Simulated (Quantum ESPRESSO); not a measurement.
A calculation with Quantum ESPRESSO 7.5 of TaCo (native input, structure typed inline):

The input pw.in:

```
&CONTROL
  calculation = 'scf'
  prefix = 'pwscf'
  outdir = './tmp'
  pseudo_dir = './pseudo'
  tprnfor = .true.
  tstress = .true.
  disk_io = 'low'
/
&SYSTEM
  ibrav = 0
  nat = 2
  ntyp = 2
  ecutwfc = 56
  ecutrho = 448
  nbnd = 25
  occupations = 'smearing'
  smearing = 'fd'
  degauss = 0.00367493
  nspin = 2
  starting_magnetization(1) = 0
  starting_magnetization(2) = 0.1176
/
&ELECTRONS
  conv_thr = 4d-10
  electron_maxstep = 120
  mixing_beta = 0.3
/
ATOMIC_SPECIES
Ta   180.9479 ta_pbesol_v1.uspp.F.UPF
Co    58.9332 co_pbesol_v1.2.uspp.F.UPF
CELL_PARAMETERS angstrom
   3.0683990000    0.0000000000    0.0000000000
   0.0000000000    3.0683990000    0.0000000000
   0.0000000000    0.0000000000    3.0683990000
ATOMIC_POSITIONS crystal
Ta     0.0000000000    0.0000000000    0.0000000000
Co     0.5000000000    0.5000000000    0.5000000000
K_POINTS automatic
9 9 9 0 0 0
```

pp_density.in

```
&INPUTPP
  prefix = 'pwscf'
  outdir = './tmp'
  filplot = 'density.dat'
  plot_num = 0
/
&PLOT
  nfile = 1
  filepp(1) = 'density.dat'
  iflag = 3
  output_format = 6
  fileout = 'density.cube'
/
```

File pp_potential.in:

```
&INPUTPP
  prefix = 'pwscf'
  outdir = './tmp'
  filplot = 'potential.dat'
  plot_num = 11
/
&PLOT
  nfile = 1
  filepp(1) = 'potential.dat'
  iflag = 3
  output_format = 6
  fileout = 'potential.cube'
/
```

File pp_spin.in:

```
&INPUTPP
  prefix = 'pwscf'
  outdir = './tmp'
  filplot = 'spin.dat'
  plot_num = 6
/
&PLOT
  nfile = 1
  filepp(1) = 'spin.dat'
  iflag = 3
  output_format = 6
  fileout = 'spin.cube'
/
```

Potentials or basis: GBRV 1.5 PBEsol.

Run with:

```sh
$ OMP_NUM_THREADS=1 mpirun -n 2 pw.x -nk 2 -in pw.in > pw.out
$ OMP_NUM_THREADS=1 mpirun -n 1 pp.x -in pp_density.in > pp_density.out
$ OMP_NUM_THREADS=1 mpirun -n 1 pp.x -in pp_potential.in > pp_potential.out
$ OMP_NUM_THREADS=1 mpirun -n 1 pp.x -in pp_spin.in > pp_spin.out
```

The cell comes from a database or a generator and needn't be the stable form of this composition.

**Question.** Write the same calculation in another form: ASE script, Cartesian positions.

**Answer.** As run:

run.py

```python
import numpy as np
from ase.calculators.espresso import Espresso, EspressoProfile
from ase.io import read

atoms = read('TaCo.xyz')
atoms.set_initial_magnetic_moments([0.0, 2.0])

input_data = {
    'control': {'calculation': 'scf', 'prefix': 'pwscf', 'outdir': './tmp', 'tprnfor': True, 'tstress': True, 'disk_io': 'nowf'},
    'system': {'ecutwfc': 56.0, 'ecutrho': 448.0, 'nbnd': 25, 'occupations': 'smearing', 'smearing': 'fd', 'degauss': 0.00367493, 'nspin': 2},
    'electrons': {'conv_thr': 4e-10, 'electron_maxstep': 120, 'mixing_beta': 0.3},
}
pseudopotentials = {'Ta': 'ta_pbesol_v1.uspp.F.UPF', 'Co': 'co_pbesol_v1.2.uspp.F.UPF'}
profile = EspressoProfile(command='mpirun -n 2 pw.x -nk 2', pseudo_dir='pseudo')
dft = Espresso(profile=profile, input_data=input_data, pseudopotentials=pseudopotentials, kpts=(9, 9, 9), koffset=(0, 0, 0))
atoms.calc = dft

print(f'energy {atoms.get_potential_energy():.8f} eV')
print('forces (eV/A)')
print(np.round(atoms.get_forces(), 6))
print('stress (eV/A^3, Voigt)')
print(np.round(atoms.get_stress(), 8))
print(f'Fermi level {dft.get_fermi_level():.4f} eV')
```

Contents of TaCo.xyz:

```xyz
2
Lattice="3.0683990000 0.0000000000 0.0000000000 0.0000000000 3.0683990000 0.0000000000 0.0000000000 0.0000000000 3.0683990000" Properties=species:S:1:pos:R:3 pbc="T T T"
Ta     0.0000000000      0.0000000000      0.0000000000
Co     1.5341995000      1.5341995000      1.5341995000
```

Potentials or basis: GBRV 1.5 PBEsol.

Launch:

```console
$ OMP_NUM_THREADS=1 python run.py
```

Both were run:

|  | native input, structure typed inline | ASE script, Cartesian positions |
| --- | --- | --- |
| Pressure | -6.6 GPa | -6.6 GPa |
| Band gap on the k mesh | none (metal or under the smearing width) | none (metal or under the smearing width) |
| Net moment | 1.63 μB per cell | 1.63 μB per cell |
| Absolute moment | 1.65 μB per cell | 1.65 μB per cell |
| Site moments | Ta +0.16; Co +1.40 μB | Ta +0.16; Co +1.40 μB |
| Valence electrons inside the program's atomic spheres | Ta 10.11; Co 16.07 | Ta 10.11; Co 16.07 |

Keys that steer only the numerical path or the files written may differ.

Run times: of two timed runs behind this (PBEsol single point; inputs of 2 atoms), the shorter took 57 s of wall time and the longer 60 s, on 2 MPI ranks of Arm Neoverse V2. The hosts were shared with other jobs, which can slow a run.
